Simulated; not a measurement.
# CuSn5: a closer look at a trial structure

This session takes a relaxed cell of CuSn5 and sets out to compute bands, density of states and charges, tighten the relaxation, test it by its phonons and see how the gap depends on the level of theory.

Method: DFT PBE, scalar-relativistic, plane waves, PAW, unless a step names another level.

2 further runs of the same task are left out: 1 that didn't finish, 1 set aside as unsound or not needed. Runs told in other sessions of the task aren't counted.

## Step 1: The structure to begin with

The structure is trigonal, space group P-3m1 (No. 164). The conventional cell has a = 3.499 Å, b = 3.499 Å, c = 14.373 Å, α = 90.00°, β = 90.00°, γ = 120.00°. Cu (site symmetry -3m) has 6 Sn at 2.73 Å in its first shell of neighbours. Sn (site symmetry 3m) has 3 Cu at 2.73 Å in its first shell of neighbours. Sn (site symmetry 3m) has 12 Sn at 3.33 to 3.50 Å in its first shell of neighbours. Sn (site symmetry -3m) has 12 Sn at 3.37 to 3.50 Å in its first shell of neighbours.

Structure file:

```
Cu Sn
1.0
     3.49920    0.00000    0.00000
    -1.74960    3.03039    0.00000
     0.00000    0.00000   14.37257
Cu Sn
1 5
Direct
  0.00000 0.00000 0.50000
  0.66667 0.33333 0.62790
  0.33333 0.66667 0.37210
  0.66667 0.33333 0.18788
  0.00000 0.00000 0.00000
  0.33333 0.66667 0.81212
```

The cell was relaxed beforehand at this level, from a generated guess; it needn't be the stable form of this composition. At a tolerance of 0.05 Å it has space group P-3m1 (No. 164); it has 25.40 Å³/atom, an uncorrected energy of +0.10 eV/atom over the elements.

## Step 2: Bands, states and charges

input.yaml

```yaml
crystal:
  lattice:
    - [3.4991953593, 0.0, 0.0]
    - [-1.7495976796, 3.0303920739, 0.0]
    - [0.0, 0.0, 14.3725699822]
  atoms:
    - { symbol: Cu, position: [0.0, 0.0, 0.5] }
    - { symbol: Sn, position: [0.6666666667, 0.3333333333, 0.6278965835] }
    - { symbol: Sn, position: [0.3333333333, 0.6666666667, 0.3721034165] }
    - { symbol: Sn, position: [0.6666666667, 0.3333333333, 0.1878780098] }
    - { symbol: Sn, position: [0.0, 0.0, 0.0] }
    - { symbol: Sn, position: [0.3333333333, 0.6666666667, 0.8121219902] }
basis:
  ecutwfc: 420
kpoints:
  mp_grid: { grid: [12, 12, 4] }
  band_path:
    path:
      - [[0.0, 0.0, 0.0], [0.5, 0.0, 0.0], [0.33333333, 0.33333333, 0.0], [0.0, 0.0, 0.0], [0.0, 0.0, 0.5], [0.5, 0.0, 0.5], [0.33333333, 0.33333333, 0.5], [0.0, 0.0, 0.5]]
      - [[0.5, 0.0, 0.5], [0.5, 0.0, 0.0]]
      - [[0.33333333, 0.33333333, 0.5], [0.33333333, 0.33333333, 0.0]]
    npoints: 14
hamiltonian:
  xc: pbe
scf:
  occupations: { method: gaussian, width: 0.1 }
  n_extra_bands: 15
output:
  forces: true
  stress: true
  eigenvalues: true
  populations: true
  dos: { projected: true, de: 0.02, nscf_kmesh: { grid: [15, 15, 5] } }
  bader: true
  write_density: true
  write_potential: true
  elf: true
  volumetric_format: npy
```

Launch:

```console
$ dft run input.yaml --threads 1 --pin off --max-ram 2560MiB --backend cpu --events-out ev --progress --plain --runs-dir out
```

Output:

```text
Warning: RAYON_NUM_THREADS=1 ignored (pool sized by the plan → 1); use --threads N
scf.n_extra_bands = 15 over 45 filled bands (N_el = 89.0): the run solves 60 bands
Engine: dft, aarch64-unknown-linux-gnu
Pseudopotentials: kind: paw
Pseudopotential: Cu, paw, valence charge 19, recommended cutoff 420 eV (normal), Cu.paw
Pseudopotential: Sn, paw, valence charge 14, recommended cutoff 420 eV (normal), Sn.paw
Functional definition: PBE
  parameter kappa = 0.804
  parameter beta = 0.06672455060314922
  exchange = pbe_x(kappa = kappa, mu = beta*pi^2/3)
  correlation = pbe_c(beta = beta)
Crystal: 6 atoms, lattice volume = 152.406 Å³
Basis set: ecut = 420 eV, 2971 PW (Γ), exchange–correlation on 48×48×200 points (8 copies of the dense FFT grid, shifted against one another)
Bands: 60, of which v1, the nominal top of the filled ones, is band 45 counted from 1 (44 counted from 0)
Symmetry: 12 space group operations
Space group: P-3m1 (ITA 164), of the structure as read, at distance tolerance 5.3e-5 Å
k-points: 69 of 576
Non-local potential: Cu, projectors of the file, l = 0: 3, l = 1: 2, l = 2: 3, l = 3: 1
Non-local potential: Sn, projectors of the file, l = 0: 2, l = 1: 2, l = 2: 2, l = 3: 2
PAW form: soft (Blöchl's): semilocal exchange-correlation on the pseudo side does not see the compensation charge
PAW one-centre angular grid: Cu, 590 points (default); XC on 64 Gauss nodes
PAW one-centre angular grid: Sn, 590 points (default); XC on 64 Gauss nodes
Initial density: superposition of atomic densities (neutral atoms: chi_scale 0, normalization atom), corrected by the library's trained network
Initial wavefunctions: pseudopotential atomic-orbital guess
Functional: x = pbe(κ = 0.804, μ = 0.2195149727645171), c = pbe(β = 0.06672455060314922)
SCF iter   1: F=—  HF=-36745.659248 eV  |F-HF|=—  |Δ(HF+E_count)|=         —  Δρ=1.20e-3  dr2=2.34e-2  ethr=1.77e-3  ⟨swp⟩=7.8  Hψ=18272  notcnv=0  defer=121
preconditioner: auto → Kerker (q_TF=auto, 2.494 Å⁻¹)  [metal: Δε(μ)=0.015 eV  Ē_g=19.437 eV  σ=0.100 eV  W_gap=0.08  n_scr=52 (ndim 8)  ℏωp=27.1 eV  f_vac=0.000  D(μ)=2.87/eV (n_scr^D=8)]
SCF iter   2: F=—  HF=-36745.659102 eV  |F-HF|=—  |Δ(HF+E_count)|=   1.45e-4  Δρ=8.27e-4  dr2=1.44e-2  ethr=2.63e-5  ⟨swp⟩=1.5  Hψ=4860  notcnv=0  defer=138
SCF iter   3: F=—  HF=-36745.658413 eV  |F-HF|=—  |Δ(HF+E_count)|=   6.90e-4  Δρ=1.06e-3  dr2=2.27e-3  ethr=1.62e-5  ⟨swp⟩=2.0  Hψ=3932  notcnv=0  defer=138
SCF iter   4: F=—  HF=-36745.658108 eV  |F-HF|=—  |Δ(HF+E_count)|=   3.05e-4  Δρ=2.13e-4  dr2=4.23e-5  ethr=2.55e-6  ⟨swp⟩=2.0  Hψ=4091  notcnv=0  defer=138
SCF iter   5: F=—  HF=-36745.658125 eV  |F-HF|=—  |Δ(HF+E_count)|=   1.72e-5  Δρ=6.72e-5  dr2=1.55e-5  ethr=4.75e-8  ⟨swp⟩=2.1  Hψ=4775  notcnv=0  defer=138
SCF iter   6: F=—  HF=-36745.658127 eV  |F-HF|=—  |Δ(HF+E_count)|=   1.83e-6  Δρ=1.99e-5  dr2=1.59e-6  ethr=1.74e-8  ⟨swp⟩=1.2  Hψ=3595  notcnv=0  defer=138
SCF iter   7: F=—  HF=-36745.658127 eV  |F-HF|=—  |Δ(HF+E_count)|=   1.55e-7  Δρ=1.10e-5  dr2=2.72e-7  ethr=1.79e-9  ⟨swp⟩=2.4  Hψ=6343  notcnv=0  defer=138
SCF iter   8: F=-36745.658127 eV  HF=-36745.658127 eV  |F-HF|=3.94e-8  |Δ(HF+E_count)|=   3.17e-8  Δρ=3.34e-6  dr2=3.91e-8  ethr=1.12e-10  ⟨swp⟩=15.4  Hψ=29670  notcnv=0
SCF 1 converged in 8 iterations: F = -36745.658127 eV  dr2 = 3.91e-8
NSCF: frozen V_eff on 129 k-points
NSCF: frozen V_eff on 119 k-points
SCF converged after 8 iterations
Free energy (F): -36745.658127 eV
Harris-Foulkes:  -36745.658127 eV  (|F-HF|=3.94e-8)
Internal energy: -36745.643881 eV  (E = F + TS)
E sigma→0 (E₀):  -36745.651004 eV
Entropy (-TS):   -0.014246 eV (-2.374 meV/atom)
Fermi energy:    10.889524 eV
--- Per-component energies (eV) ---
  E_band       = -878.747222
  E_kinetic    = 1228.814709
  E_local      = -11917.037044  (includes V_loc(G=0)·N_el)
  E_nonlocal   = 229.134557
  E_hartree    = 6198.814815
  E_xc         = -2002.544876
  E_vxc        = -595.220439  (∫ρ·V_xc dr)
  E_paw        = -22340.230450  (= ΣΔE_a)
  E_vpaw       = -2222.066738  (= ΣTr[D̂ρ^β])
  E_aug_tail   = 0.000272  (compensation charges beyond the density's cutoff)
  E_ewald      = -8142.595864
  E_smearing   = -0.014246  (= −TS)
  E_closure    = -0.000000  (closes the sum)
  Σ components = -36745.658127   (vs F -36745.658127, Δ=0.00e0)
--- Forces (eV/Å), atoms counted from 1 ---
  atom   1  Cu     0.00000000    -0.00000000     0.00000000
  atom   2  Sn    -0.00000000    -0.00000000    -0.00342496
  atom   3  Sn     0.00000000     0.00000000     0.00342496
  atom   4  Sn    -0.00000000     0.00000000     0.00353954
  atom   5  Sn    -0.00000000     0.00000000     0.00000000
  atom   6  Sn     0.00000000    -0.00000000    -0.00353954
  max |Σ_I F_I| component: 2.31e-18 eV/Å
--- Stress (GPa, compression-positive) ---
       -0.027558       0.000000      -0.000000
        0.000000      -0.027558       0.000000
       -0.000000       0.000000       0.036032
  P = ⅓ Tr σ = -0.0064 GPa (-0.064 kbar)
--- Band table (eV; the first three rows and the last of 69) ---
  k-point 0: bands = ["-102.0234", "-59.4573", "-59.3747", "-59.3747", "-10.6860", "-10.6806", "-10.6806", "-10.6568", "-10.6568", "-10.6258", "-10.6258", "-10.6245", "-10.6241", "-10.6045", "-10.6045", "-10.5982", "-10.5982", "-10.5859", "-10.5859", "-10.5570", "-10.5487", "-10.5486", "-10.5486", "-10.5408", "-10.5408", "-10.4886", "-10.4886", "-10.4871", "-10.4871", "0.0581", "0.7051", "0.9031", "2.7760", "3.3110", "6.8912", "7.4676", "7.6681", "7.6681", "7.8536", "7.8536", "8.1546", "12.2317", "13.1895", "15.7854", "15.7854", "16.1139", "16.1139", "16.3198", "16.3198", "17.1421", "17.1421", "17.4132", "17.4132", "17.8381", "19.5175", "19.6014", "19.7108", "19.9310", "19.9310", "20.1487"]
  k-point 1: bands = ["-102.0234", "-59.4572", "-59.3747", "-59.3747", "-10.6860", "-10.6806", "-10.6806", "-10.6567", "-10.6567", "-10.6259", "-10.6259", "-10.6245", "-10.6241", "-10.6044", "-10.6044", "-10.5983", "-10.5983", "-10.5858", "-10.5858", "-10.5570", "-10.5494", "-10.5494", "-10.5487", "-10.5397", "-10.5397", "-10.4912", "-10.4912", "-10.4849", "-10.4849", "0.1043", "0.4684", "1.2198", "2.3519", "3.7395", "6.3464", "7.6119", "7.6681", "7.6681", "7.8536", "7.8536", "8.7215", "11.2593", "14.2146", "15.8040", "15.8040", "16.0305", "16.0305", "16.4404", "16.4404", "16.9907", "16.9907", "17.2019", "17.5214", "17.5214", "19.5405", "19.6496", "19.7037", "19.8919", "19.8919", "19.9677"]
  k-point 2: bands = ["-102.0234", "-59.4573", "-59.3747", "-59.3747", "-10.6860", "-10.6806", "-10.6806", "-10.6566", "-10.6566", "-10.6261", "-10.6261", "-10.6245", "-10.6241", "-10.6043", "-10.6043", "-10.5984", "-10.5984", "-10.5856", "-10.5856", "-10.5570", "-10.5500", "-10.5500", "-10.5487", "-10.5388", "-10.5388", "-10.4926", "-10.4926", "-10.4838", "-10.4838", "0.2392", "0.2456", "1.5579", "1.9437", "4.0675", "5.9479", "7.6394", "7.6681", "7.6681", "7.8536", "7.8536", "9.5333", "10.3137", "15.2283", "15.8327", "15.8327", "15.9629", "15.9629", "16.2943", "16.5743", "16.5743", "16.8370", "16.8370", "17.5932", "17.5932", "19.6106", "19.6213", "19.6827", "19.8538", "19.8538", "19.9065"]
  k-point 68: bands = ["-102.0234", "-59.4571", "-59.3756", "-59.3756", "-10.6917", "-10.6917", "-10.6755", "-10.6316", "-10.6316", "-10.6313", "-10.5996", "-10.5996", "-10.5980", "-10.5807", "-10.5807", "-10.5746", "-10.5673", "-10.5673", "-10.5593", "-10.5338", "-10.5252", "-10.5240", "-10.5240", "-10.5082", "-10.4993", "-10.4993", "-10.4963", "-10.4681", "-10.4681", "4.7529", "4.7529", "5.1337", "5.1337", "5.1424", "6.7884", "7.2507", "7.2507", "7.6889", "7.6889", "8.2219", "8.3723", "8.5955", "8.5955", "8.8074", "8.8587", "8.8587", "10.6155", "10.9072", "10.9072", "11.8383", "11.8383", "12.7194", "14.6967", "14.6967", "15.6536", "17.2663", "17.3783", "17.3783", "21.0639", "21.0639"]
--- Löwdin populations: 6 sites ---
  site symbol       q [e]
     0     Cu     18.4910
     1     Sn     14.1751
     2     Sn     14.1751
     3     Sn     13.9634
     4     Sn     13.9444
     5     Sn     13.9634
  spilling = 0.003231 (of n_electrons = 89.000000)
--- Bader charges: 6 sites ---
  site symbol  charge [e]  shift [e]
     0     Cu     -0.2803     0.0002
     1     Sn      0.1235     0.0001
     2     Sn      0.1235     0.0001
     3     Sn      0.0043     0.0000
     4     Sn      0.0247     0.0000
     5     Sn      0.0043     0.0000
  estimated error of the sums over rays = 2.4e-4 e
```

Wall time 2.4 min (1 thread of Arm Neoverse V2, shared host); peak memory 0.93 GiB.

By site:

```tsv
atom	Löwdin electrons	Bader charge (e)	Bader volume (Å³)
Cu1	18.49	-0.28	16.7
Sn2	14.18	+0.12	25.3
Sn3	14.18	+0.12	25.3
Sn4	13.96	+0.00	28.4
Sn5	13.94	+0.02	28.5
Sn6	13.96	+0.00	28.4
```

The Löwdin counts miss 0.29 of the 89 electrons, which the atomic orbitals do not span, so they are no charges.

From bands.tsv, the levels nearest the Fermi level at the path's corners, in eV from the Fermi level:

```tsv
point	band 42	band 43	band 44	band 45	band 46	band 47	band 48	band 49
Γ	1.34	2.30	4.90	4.90	5.22	5.22	5.43	5.43
M	-2.77	-2.34	-2.11	0.20	1.08	1.10	1.45	1.60
K	-2.58	-2.47	-1.51	-1.18	-1.18	-1.05	-1.05	-0.86
Γ	1.34	2.30	4.90	4.90	5.22	5.22	5.43	5.43
A	-0.58	4.34	4.94	4.94	5.07	5.07	5.41	5.68
L	-2.47	-2.09	-1.52	-0.72	0.05	1.62	1.74	2.47
H	-2.29	-2.29	-2.08	-2.03	-2.03	-0.27	0.02	0.02
A	-0.58	4.34	4.94	4.94	5.07	5.07	5.41	5.68
L	-2.47	-2.09	-1.52	-0.72	0.05	1.62	1.74	2.47
M	-2.77	-2.34	-2.11	0.20	1.08	1.10	1.45	1.60
H	-2.29	-2.29	-2.08	-2.03	-2.03	-0.27	0.02	0.02
K	-2.58	-2.47	-1.51	-1.18	-1.18	-1.05	-1.05	-0.86
```

States per cell in windows of 1 eV, from dos.tsv and pdos.tsv (zero at the Fermi level):

| from | to | total | Cu 3d | Sn 5s | Sn 5p |
| --- | --- | --- | --- | --- | --- |
| -8 | -7 | 2.27 | 0.05 | 1.49 | 0.65 |
| -7 | -6 | 2.70 | 0.12 | 1.93 | 0.57 |
| -6 | -5 | 1.71 | 0.07 | 1.32 | 0.28 |
| -5 | -4 | 1.14 | 0.33 | 0.11 | 0.62 |
| -4 | -3 | 8.61 | 6.29 | 0.31 | 1.90 |
| -3 | -2 | 5.14 | 2.42 | 0.44 | 2.12 |
| -2 | -1 | 3.12 | 0.32 | 0.52 | 2.13 |
| -1 | 0 | 2.97 | 0.13 | 0.47 | 2.19 |
| 0 | 1 | 3.17 | 0.08 | 0.39 | 2.47 |
| 1 | 2 | 3.73 | 0.05 | 0.28 | 3.05 |
| 2 | 3 | 3.79 | 0.05 | 0.21 | 3.13 |
| 3 | 4 | 3.56 | 0.03 | 0.15 | 2.94 |
| 4 | 5 | 2.97 | 0.02 | 0.08 | 2.41 |
| 5 | 6 | 2.78 | 0.01 | 0.06 | 1.55 |

Below -8 eV lie 61 or so more states.

Density in a lattice plane of the grid's cell (edges 3.50 and 14.37 Å, at 0.000 of the third edge), which holds Cu and Sn.

Ten even steps from ' ' (0.05 e/Å³) to '@' (70.12 e/Å³):
```
            
            
            
            
            
            
            
            
            
@@          
            
            
            
            
            
            
            
            
            
::          
```
Columns run along the first of these edges and rows up along the second, over one cell in 6 and 20 even steps from the bottom left corner. Atoms in the plane (fractional): Cu at (0.00, 0.50), Sn at (0.00, 0.00).

ELF in the same plane.

Ten even steps from '0' (0.00) to '9' (0.93):
```
233233
332323
233333
233333
113331
013431
123332
333333
213331
921112
213331
333333
123332
013431
113331
233333
233333
332323
233233
013231
```
Columns run along the first of these edges and rows up along the second, over one cell in 6 and 20 even steps from the bottom left corner. Atoms in the plane (fractional): Cu at (0.00, 0.50), Sn at (0.00, 0.00).

Both are smooth fields of the valence electrons: close to the nuclei they are not physical.

## Step 3: Changing settings: xc_grid 4

input.yaml

```yaml
crystal:
  lattice:
    - [3.4991953593, 0.0, 0.0]
    - [-1.7495976796, 3.0303920739, 0.0]
    - [0.0, 0.0, 14.3725699822]
  atoms:
    - { symbol: Cu, position: [0.0, 0.0, 0.5] }
    - { symbol: Sn, position: [0.6666666667, 0.3333333333, 0.6278965835] }
    - { symbol: Sn, position: [0.3333333333, 0.6666666667, 0.3721034165] }
    - { symbol: Sn, position: [0.6666666667, 0.3333333333, 0.1878780098] }
    - { symbol: Sn, position: [0.0, 0.0, 0.0] }
    - { symbol: Sn, position: [0.3333333333, 0.6666666667, 0.8121219902] }
basis:
  ecutwfc: 420
  xc_grid: 4
kpoints:
  mp_grid: { grid: [12, 12, 4] }
hamiltonian:
  xc: pbe
scf:
  occupations: { method: gaussian, width: 0.1 }
output:
  forces: true
  eigenvalues: true
  stress: true
```

Launch:

```console
$ dft run input.yaml --threads 1 --pin off --max-ram 2560MiB --backend cpu --events-out ev --progress --plain --runs-dir out
```

Output (excerpt; [...] marks lines left out):

```text
Warning: RAYON_NUM_THREADS=1 ignored (pool sized by the plan → 1); use --threads N
[...]
[... 4 set-up lines as earlier in the session ...]
[...]
Crystal: 6 atoms, lattice volume = 152.406 Å³
[...]
  atom   3  Sn     0.00000000     0.00000000     0.00341477
  atom   4  Sn    -0.00000000     0.00000000     0.00354218
  atom   5  Sn     0.00000000    -0.00000000     0.00000000
  atom   6  Sn     0.00000000    -0.00000000    -0.00354218
[...]
--- Stress (GPa, compression-positive) ---
       -0.027559       0.000000      -0.000000
        0.000000      -0.027559       0.000000
        0.000000       0.000000       0.036039
  P = ⅓ Tr σ = -0.0064 GPa (-0.064 kbar)
--- Band table (eV; the first three rows and the last of 69) ---
[...]
```

It took 29 s on 1 thread of Arm Neoverse V2, shared host; peak memory 0.76 GiB.

```tsv
run	ending	energy change	pressure (GPa)	gap (eV)	force (eV/Å)	cycles	time
step 2	converged	0	0.0	0.00	0.00	8	2.4 min
variant	converged	0.0 meV/atom	0.0	0.00	0.00	8	29 s
```

Changing the numerical grids leaves the energy as it was (0.0 meV/atom).

[end of part 1 of 4]
